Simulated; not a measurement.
# Ru3Rh: the cost of one run

Program: an electronic-structure code. Level of theory: DFT PBE, scalar-relativistic, plane waves, PAW. These are calculated values, not measurements.

### 1 The structure to begin with

The structure is hexagonal, space group P6_3/mmc (No. 194). Conventional cell: a = 5.411 Å, b = 5.411 Å, c = 4.285 Å, α = 90.00°, β = 90.00°, γ = 120.00°. Ru (site symmetry mm2) is surrounded by 8 Ru at 2.65 to 2.71 Å and 4 Rh at 2.65 to 2.71 Å. Rh (site symmetry -6m2) is surrounded by 12 Ru at 2.65 to 2.71 Å.

Coordinates:

```
Ru Rh
1.0
     5.41133    0.00000    0.00000
    -2.70567    4.68635    0.00000
     0.00000    0.00000    4.28542
Ru Rh
6 2
Direct
  0.16664 0.33329 0.25000
  0.66671 0.83336 0.25000
  0.16664 0.83336 0.25000
  0.83336 0.66671 0.75000
  0.33329 0.16664 0.75000
  0.83336 0.16664 0.75000
  0.33333 0.66667 0.75000
  0.66667 0.33333 0.25000
```

This is candidate A: structure listed in a database for this formula (P6_3/mmc, No. 194).

(A quick probe on a coarse mesh, which set the mesh and smearing, is not shown.)

### 3 Rough relaxation on the coarse mesh (candidate A)

File input.yaml:

```yaml
crystal:
  lattice:
    - [5.411330511, 0.0, 0.0]
    - [-2.7056652555, 4.6863496908, 0.0]
    - [0.0, 0.0, 4.28541633]
  atoms:
    - { symbol: Ru, position: [0.16664471, 0.33328943, 0.25] }
    - { symbol: Ru, position: [0.66671057, 0.83335529, 0.25] }
    - { symbol: Ru, position: [0.16664471, 0.83335529, 0.25] }
    - { symbol: Ru, position: [0.83335529, 0.66671057, 0.75] }
    - { symbol: Ru, position: [0.33328943, 0.16664471, 0.75] }
    - { symbol: Ru, position: [0.83335529, 0.16664471, 0.75] }
    - { symbol: Rh, position: [0.33333333, 0.66666667, 0.75] }
    - { symbol: Rh, position: [0.66666667, 0.33333333, 0.25] }
basis:
  ecutwfc: 420
kpoints:
  mp_grid: { grid: [6, 6, 4] }
hamiltonian:
  xc: pbe
scf:
  occupations: { method: gaussian, width: 0.1 }
  lower_state_search: "off"
output:
  forces: true
  stress: true
  eigenvalues: true
relax:
  adjacent_minimum: "off"
  f_tol: 0.04
  max_steps: 70
  cell: { stress_tol: 0.4 }
```

On the command line:

```
> dft run input.yaml --threads 1 --pin off --max-ram 2560MiB --backend cpu --events-out ev --progress --plain --runs-dir out
```

Q: Estimate wall time and peak memory on 1 thread of Arm Neoverse V2, shared host.

About 45 s, with a peak of 0.47 GiB.
